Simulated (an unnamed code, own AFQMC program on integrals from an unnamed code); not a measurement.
**C2HCl2FSi+ (doublet): quantum Monte Carlo beside coupled cluster as a vertical ion, def2-SVP**

Aim: compute C2HCl2FSi+ (doublet) with auxiliary-field quantum Monte Carlo on the same integrals as coupled cluster, and set the energies side by side.

The runs use the unnamed code, Gaussian basis, and an in-house AFQMC program on its integrals; all values are calculated; def2-SVP, frozen cores.

The runs, in order: CCSD(T) on UHF; PBE (unrestricted); r2SCAN (unrestricted); PBE0 (unrestricted); B3LYP (unrestricted); wB97M-V (unrestricted); B2PLYP (unrestricted); Phaseless AFQMC, CISD trial on UHF.

### Step 1. The geometry

The geometry is that of the parent species, a PBE0/def2-SVP stationary point (not a proven minimum); the ion is not relaxed.

7 atoms, charge 1, spin multiplicity 2.

Atoms are counted from 1 here; the program's logs count them from 0.

Bond lengths: C1–C2 1.216 Å, C1–H7 1.077 Å, C2–Si3 1.806 Å, Si3–F4 1.607 Å, Si3–Cl5 2.034 Å, Si3–Cl6 2.034 Å. Angles: C2–C1–H7 179.9°, C1–C2–Si3 179.7°, C2–Si3–F4 109.4°, C2–Si3–Cl5 110.7°, C2–Si3–Cl6 110.7°, F4–Si3–Cl5 107.9°, F4–Si3–Cl6 107.9°, Cl5–Si3–Cl6 110.2°.

Geometry (Å):

```xyz
7
charge 1, multiplicity 2
C     1.5958   -0.4314    1.1852
C     0.6382   -0.2088    0.4703
Si   -0.7826    0.1306   -0.5921
F    -1.5195   -1.2504   -0.9564
Cl   -0.1877    0.9988   -2.3331
Cl   -2.1267    1.3228    0.3624
H     2.4438   -0.6296    1.8180
```

### Step 2. CCSD(T) on UHF

in.yaml reads:

```yaml
crystal:
  periodic: [false, false, false]
  atoms:
    - {symbol: C, position_ang: [1.595769, -0.431444, 1.185155]}
    - {symbol: C, position_ang: [0.638205, -0.208823, 0.470322]}
    - {symbol: Si, position_ang: [-0.782579, 0.130594, -0.592062]}
    - {symbol: F, position_ang: [-1.519540, -1.250391, -0.956378]}
    - {symbol: Cl, position_ang: [-0.187698, 0.998837, -2.333131]}
    - {symbol: Cl, position_ang: [-2.126691, 1.322834, 0.362396]}
    - {symbol: H, position_ang: [2.443833, -0.629608, 1.817997]}
basis:
  gaussian: {orbitals: def2-SVP}
total_charge: 1
magnetization: {spin_polarized: true, initial_magnetization: 1}
correlation: {method: ccsd_t, electrons: outside_noble_gas, hamiltonian_folder: ham}
```

Launch:

```console
> dft run in.yaml --threads 1 --pin off --events-out ev --progress --plain --max-ram 16896MiB --backend cuda --devices 0, --max-vram 18GiB
```

Output, cut to the lines that bear on the results:

```text
Functional definition: HF
  name "HF"
  cite "Fock, Z. Phys. 61, 126 (1930) doi:10.1007/BF01340294"
  parent pbe
[...]
951 factors; integrals over basis functions are off by at most 1.2e-3 eV
[...]
mean field -37630.75984616 eV, -1382.9049173011 hartree, gradient 3.5e-6 eV, S^2 0.754305; 17 other end points of the search recorded, 0 dependent functions left out
determinant -37630.75984616 eV, -1382.9049173011 hartree, with singles and doubles -37652.04910403 eV, -1383.6872830977 hartree
determinant -37630.71585183 eV, -1382.9033005393 hartree, with singles and doubles -37651.96917961 eV, -1383.6843459293 hartree
determinant -37629.07774452 eV, -1382.8431012060 hartree, with singles and doubles -37651.42022414 eV, -1383.6641721878 hartree
determinant -37628.47675213 eV, -1382.8210151431 hartree, with singles and doubles -37650.92089866 eV, -1383.6458223149 hartree
determinant -37628.28835071 eV, -1382.8140915185 hartree, with singles and doubles -37650.77608950 eV, -1383.6405006765 hartree
determinant -37627.99309848 eV, -1382.8032411993 hartree, with singles and doubles -37650.50561587 eV, -1383.6305609538 hartree
determinant -37630.75984616 eV, -1382.9049173011 hartree, with singles and doubles -37652.07866303 eV, -1383.6883693707 hartree
determinant -37630.71585183 eV, -1382.9033005393 hartree, with singles and doubles -37651.98430923 eV, -1383.6849019326 hartree
18 core orbitals not correlated: weight in the atoms' cores, before any rotation towards them, 1.000 or more for the frozen orbitals, at most 0.000 for the correlated occupied ones
reference -37630.75984616 eV, -1382.9049173011 hartree; 17, 16 occupied and 66, 67 virtual orbitals, 951 factors
second order -19.95711245 eV of doubles, -0.00000000 eV of singles
cycle   1  -21.31881151 eV  change    5.4e-6 eV  update   5.4e-6
perturbative correction -0.61440301 eV, -0.0225788942 hartree
Total energy: -37652.69306068 eV, -1383.7109480680 hartree
```

Run time: 10 s. Hardware: 1 × NVIDIA H100 80GB HBM3 with 1 thread of AMD EPYC 7R13 (Zen 3), shared host; peak host memory 1.9 GiB.

From the report: ⟨S²⟩ of the determinant 0.754 (pure doublet: 0.75); correlation -21.9332 eV; T1 0.033; largest double amplitude 0.07.

This run also writes the integrals to the folder ham.

### Step 3. PBE (unrestricted)

Edit in.yaml of step 2 so:

```diff
@@ -14,2 +14,3 @@
 magnetization: {spin_polarized: true, initial_magnetization: 1}
-correlation: {method: ccsd_t, electrons: outside_noble_gas, hamiltonian_folder: ham}
+hamiltonian: {xc: {name: PBE}}
+output: {orbitals: {seedname: orbitals}}
```

Launch:

```console
> dft run in.yaml --threads 1 --pin off --events-out ev --progress --plain --max-ram 5632MiB --backend cpu
```

Output:

```text
Functional definition: PBE
  name "PBE"
  cite "Perdew, Burke & Ernzerhof, Phys. Rev. Lett. 77, 3865 (1996) doi:10.1103/PhysRevLett.77.3865"
  parent pbe
  parameter kappa = 0.804
  parameter beta = 0.06672455060314922
  exchange = pbe_x(kappa = kappa, mu = beta*pi^2/3)
  correlation = pbe_c(beta = beta)
1108 factors; their error is unknown
mean field evaluation 1: about -37675.7356 eV, gradient 5.2e1 eV
mean field evaluation 2: about -37606.6914 eV, gradient 1.4e2 eV
mean field evaluation 4: about -37683.8979 eV, gradient 2.8e1 eV
mean field evaluation 8: about -37688.1669 eV, gradient 7.3e0 eV
mean field evaluation 16: about -37688.6433 eV, gradient 2.0e-1 eV
mean field evaluation 32: about -37688.5735 eV, gradient 3.9e-5 eV
mean field evaluation 64: about -37687.8345 eV, gradient 1.5e0 eV
mean field -37688.57346365 eV, -1385.0295285565 hartree, gradient 5.5e-6 eV, S^2 0.751802; 8 other end points of the search recorded, 0 dependent functions left out
reference -37688.57349335 eV, -1385.0295296481 hartree; 35, 34 occupied and 66, 67 virtual orbitals, 1108 factors
Total energy: -37688.57349335 eV, -1385.0295296481 hartree
```

Run time: 16 s. Hardware: 1 thread of AMD EPYC 7R13 (Zen 3), shared host; peak memory 1.9 GiB.

From the report: ⟨S²⟩ of the determinant 0.752 (pure doublet: 0.75).

### Step 4. r2SCAN (unrestricted)

Edit in.yaml of step 3 so:

```diff
@@ -14,3 +14,2 @@
 magnetization: {spin_polarized: true, initial_magnetization: 1}
-hamiltonian: {xc: {name: PBE}}
-output: {orbitals: {seedname: orbitals}}
+hamiltonian: {xc: {name: r2SCAN}}
```

Same command.

Output, cut to the lines that bear on the results:

```text
Functional definition: r2SCAN
  name "r2SCAN"
  cite "Furness, Kaplan, Ning, Perdew & Sun, J. Phys. Chem. Lett. 11, 8208 (2020) doi:10.1021/acs.jpclett.0c02405"
  cite "Furness, Kaplan, Ning, Perdew & Sun, J. Phys. Chem. Lett. 11, 9248 (2020) doi:10.1021/acs.jpclett.0c03077"
  parent r2scan
[...]
1108 factors; their error is unknown
[...]
mean field -37703.33056674 eV, -1385.5718420922 hartree, gradient 8.1e-6 eV, S^2 0.754078; 8 other end points of the search recorded, 0 dependent functions left out
reference -37703.33057470 eV, -1385.5718423850 hartree; 35, 34 occupied and 66, 67 virtual orbitals, 1108 factors
Total energy: -37703.33057470 eV, -1385.5718423850 hartree
```

Run time: 42 s. Hardware: 1 thread of AMD EPYC 7R13 (Zen 3), shared host; peak memory 2.2 GiB.

From the report: ⟨S²⟩ of the determinant 0.754 (pure doublet: 0.75).

### Step 5. PBE0 (unrestricted)

Edit in.yaml of step 4 so:

```diff
@@ -14,2 +14,3 @@
 magnetization: {spin_polarized: true, initial_magnetization: 1}
-hamiltonian: {xc: {name: r2SCAN}}
+hamiltonian: {xc: {name: PBE0}}
+output: {orbitals: {seedname: orbitals}}
```

The command is unchanged.

Output, cut to the lines that bear on the results:

```text
Functional definition: PBE0
  name "PBE0"
  cite "Adamo & Barone, J. Chem. Phys. 110, 6158 (1999) doi:10.1063/1.478522"
  cite "Perdew, Burke & Ernzerhof, Phys. Rev. Lett. 77, 3865 (1996) doi:10.1103/PhysRevLett.77.3865"
  parent pbe
[...]
951 factors; integrals over basis functions are off by at most 1.2e-3 eV
[...]
mean field -37690.98607358 eV, -1385.1181903361 hartree, gradient 5.9e-6 eV, S^2 0.755915; 6 other end points of the search recorded, 0 dependent functions left out
reference -37690.98609534 eV, -1385.1181911356 hartree; 35, 34 occupied and 66, 67 virtual orbitals, 951 factors
Total energy: -37690.98609534 eV, -1385.1181911356 hartree
```

Wall time 13 s (1 thread of AMD EPYC 7R13 (Zen 3), shared host); peak memory 2.2 GiB.

From the report: ⟨S²⟩ of the determinant 0.756 (pure doublet: 0.75).

### Step 6. B3LYP (unrestricted)

Edit in.yaml of step 5 so:

```diff
@@ -14,3 +14,2 @@
 magnetization: {spin_polarized: true, initial_magnetization: 1}
-hamiltonian: {xc: {name: PBE0}}
-output: {orbitals: {seedname: orbitals}}
+hamiltonian: {xc: {name: B3LYP}}
```

Same command.

Output, cut to the lines that bear on the results:

```text
Functional definition: B3LYP
  name "B3LYP"
  cite "Stephens, Devlin, Chabalowski & Frisch, J. Phys. Chem. 98, 11623 (1994) doi:10.1021/j100096a001"
  cite "Becke, Phys. Rev. A 38, 3098 (1988) doi:10.1103/PhysRevA.38.3098"
  cite "Lee, Yang & Parr, Phys. Rev. B 37, 785 (1988) doi:10.1103/PhysRevB.37.785"
  cite "Vosko, Wilk & Nusair, Can. J. Phys. 58, 1200 (1980) doi:10.1139/p80-159"
[...]
951 factors; integrals over basis functions are off by at most 1.2e-3 eV
[...]
mean field -37708.95288954 eV, -1385.7784586445 hartree, gradient 6.4e-6 eV, S^2 0.754459; 8 other end points of the search recorded, 0 dependent functions left out
reference -37708.95312591 eV, -1385.7784673307 hartree; 35, 34 occupied and 66, 67 virtual orbitals, 951 factors
Total energy: -37708.95312591 eV, -1385.7784673307 hartree
```

Wall time 20 s (1 thread of AMD EPYC 7R13 (Zen 3), shared host); peak memory 2.2 GiB.

From the report: ⟨S²⟩ of the determinant 0.754 (pure doublet: 0.75).

### Step 7. wB97M-V (unrestricted)

Edit in.yaml of step 6 so:

```diff
@@ -14,2 +14,3 @@
 magnetization: {spin_polarized: true, initial_magnetization: 1}
-hamiltonian: {xc: {name: B3LYP}}
+hamiltonian: {xc: {name: wB97M-V}}
+output: {orbitals: {seedname: orbitals}}
```

Launched as before.

Output, cut to the lines that bear on the results:

```text
Functional definition: wB97M-V
  name "wB97M-V"
  cite "Mardirossian & Head-Gordon, J. Chem. Phys. 144, 214110 (2016) doi:10.1063/1.4952647"
  cite "Becke, J. Chem. Phys. 107, 8554 (1997) doi:10.1063/1.475007"
  cite "Vydrov & Van Voorhis, J. Chem. Phys. 133, 244103 (2010) doi:10.1063/1.3521275"
  # Of w^i u^j: cxij and so on, Table III.
[...]
  gx(w, u) = 1 - cx + cx01*u + cx10*w
  gss(w, u) = css00 + css04*u^4 + css10*w + css20*w^2 + css43*w^4*u^3
  gos(w, u) = cos00 + cos10*w + (cos20 + cos21*u)*w^2 + (cos60 + cos61*u)*w^6
[...]
      + integral(e_c_pw_mod_opposite_spin*gos(b97_w_opposite, b97_u_opposite)) + vv10(b, c)
951 factors; integrals over basis functions are off by at most 1.2e-3 eV
237 factors; integrals over basis functions are off by at most 9.7e-6 eV
[...]
mean field -37704.61218135 eV, -1385.6189405605 hartree, gradient 7.8e-6 eV, S^2 0.755855; 6 other end points of the search recorded, 0 dependent functions left out
reference -37704.61221429 eV, -1385.6189417711 hartree; 35, 34 occupied and 66, 67 virtual orbitals, 951 factors
Total energy: -37704.61221429 eV, -1385.6189417711 hartree
```

It took 56 s on 1 thread of AMD EPYC 7R13 (Zen 3), shared host; peak memory 2.2 GiB.

From the report: ⟨S²⟩ of the determinant 0.756 (pure doublet: 0.75).

### Step 8. B2PLYP (unrestricted)

Edit in.yaml of step 7 so:

```diff
@@ -14,3 +14,3 @@
 magnetization: {spin_polarized: true, initial_magnetization: 1}
-hamiltonian: {xc: {name: wB97M-V}}
-output: {orbitals: {seedname: orbitals}}
+hamiltonian: {xc: {name: B2PLYP}}
+correlation: {electrons: outside_noble_gas}
```

Launched as before.

Output, cut to the lines that bear on the results:

```text
Functional definition: B2PLYP
  name "B2PLYP"
  cite "Grimme, J. Chem. Phys. 124, 034108 (2006) doi:10.1063/1.2148954"
  cite "Becke, Phys. Rev. A 38, 3098 (1988) doi:10.1103/PhysRevA.38.3098"
  cite "Lee, Yang & Parr, Phys. Rev. B 37, 785 (1988) doi:10.1103/PhysRevB.37.785"
[...]
951 factors; integrals over basis functions are off by at most 1.2e-3 eV
[...]
mean field -37685.18246555 eV, -1384.9049116748 hartree, gradient 2.0e-6 eV, S^2 0.754992; 8 other end points of the search recorded, 0 dependent functions left out
18 core orbitals not correlated: weight in the atoms' cores, before any rotation towards them, 1.000 or more for the frozen orbitals, at most 0.000 for the correlated occupied ones
reference -37685.18261396 eV, -1384.9049171289 hartree; 17, 16 occupied and 66, 67 virtual orbitals, 951 factors
second order -25.10006904 eV of doubles, -0.00000000 eV of singles
Total energy: -37691.95963260 eV, -1385.1539679703 hartree
```

Run time: 27 s. Hardware: 1 thread of AMD EPYC 7R13 (Zen 3), shared host; peak memory 2.2 GiB.

From the report: ⟨S²⟩ of the determinant 0.755 (pure doublet: 0.75).

### Step 9. Phaseless AFQMC, CISD trial on UHF

It reads the integrals that the CCSD(T) run on this determinant wrote.

Launch:

```console
> afqmc ham --method phaseless --trial cisd --walkers 1700 --populations 20 --least-time 60 --time-step 0.005 --steps-per-block 50 --equilibration-blocks 28 --max-blocks 4000 --target-error 0.00034 --factor-cut 1e-05 --start spin_pure --seed 231 --release-times 0.2,0.4,0.6 --release-step 0.02 --release-every 5 --taylor-order 6
```

Output:

```text
orbitals 83  electrons 17 16  factors 660 of 951
reference energy -1382.90491730 Eh
CCSD correlation -0.78345225 Eh in 23 cycles, weight of the determinant in the CISD state 0.7279
energy of the start -1383.688015 Eh
 block  time / (1/Eh)  mean weight  energy / Eh
     1     0.250  0.9998  -1383.653603
     2     0.500  0.9991  -1383.671319
     3     0.750  1.0001  -1383.684411
     4     1.000  1.0002  -1383.694130
     5     1.250  1.0005  -1383.702031
     6     1.500  0.9993  -1383.707883
     7     1.750  1.0007  -1383.708747
     8     2.000  1.0005  -1383.712645
     9     2.250  1.0000  -1383.711953
    10     2.500  1.0010  -1383.711769
    11     2.750  1.0000  -1383.713029
    16     4.000  0.9997  -1383.710271
    21     5.250  0.9991  -1383.715990
    26     6.500  0.9999  -1383.708795
    31     7.750  1.0002  -1383.721090
    36     9.000  1.0000  -1383.713553
    41    10.250  1.0005  -1383.710612
    46    11.500  0.9996  -1383.715785
    51    12.750  1.0002  -1383.710360
    56    14.000  1.0000  -1383.720076
    61    15.250  0.9992  -1383.719078
    66    16.500  0.9990  -1383.716415
    71    17.750  1.0008  -1383.721752
    76    19.000  1.0001  -1383.716804
    81    20.250  1.0000  -1383.713520
    86    21.500  1.0000  -1383.717147
    91    22.750  1.0006  -1383.724329
    96    24.000  1.0002  -1383.719275
   101    25.250  1.0006  -1383.722405
   106    26.500  1.0013  -1383.716287
   111    27.750  1.0004  -1383.716328
   116    29.000  1.0001  -1383.718042
   121    30.250  0.9987  -1383.725020
   126    31.500  0.9993  -1383.725574
   131    32.750  1.0002  -1383.713693
   136    34.000  1.0008  -1383.719782
   141    35.250  1.0005  -1383.712684
   146    36.500  0.9998  -1383.716381
   151    37.750  1.0003  -1383.731413
   156    39.000  1.0006  -1383.720860
   161    40.250  0.9997  -1383.712471
   166    41.500  0.9991  -1383.717551
   171    42.750  1.0000  -1383.711059
   176    44.000  0.9994  -1383.718627
   181    45.250  0.9989  -1383.719836
   186    46.500  0.9996  -1383.717842
   191    47.750  0.9995  -1383.723719
   196    49.000  1.0000  -1383.707857
   201    50.250  1.0006  -1383.731308
error from the spread of 20 populations
released: time / (1/Eh)  energy / Eh  error  mean overlap
  0.20  -1383.718130  0.000929  1.0005
  0.40  -1383.718866  0.001013  0.9995
  0.60  -1383.719283  0.001174  1.0003
energy -1383.718111 +/- 0.000704 Eh
```

Energy -37652.8880 ± 0.0192 eV. Caveats: constraint bias not in the error; error above the target.

### Step 10. AFQMC on the ladder

On the UHF determinant, counted from CCSD(T) (a yardstick, not exact):

| level | energy (eV) | from CCSD(T) (kcal/mol) | statistical error (kcal/mol) |
| --- | --- | --- | --- |
| HF | -37630.7598 | +505.79 |  |
| MP2 | -37650.7170 | +45.57 |  |
| CCSD | -37652.0787 | +14.17 |  |
| CCSD(T) | -37652.6931 | 0.00 |  |
| Phaseless AFQMC, CISD trial, step 0.005, 1700 walkers | -37652.8880 | -4.49 | 0.44 |

The functionals' totals stand on their own zeros and serve differences with other points: PBE -37688.573 eV; r2SCAN -37703.331 eV; PBE0 -37690.986 eV; B3LYP -37708.953 eV; wB97M-V -37704.612 eV; B2PLYP -37691.960 eV.

### Step 11. Results

| quantity | value |
| --- | --- |
| Phaseless AFQMC, CISD trial on UHF from CCSD(T) | -4.49 ± 0.44 kcal/mol |

**Reading.** On UHF the phaseless walk with the CISD trial lies -4.49 kcal/mol from CCSD(T), 10 times its error bar. Error bars are statistical and leave out the constraint, the time step and what remains of the start.
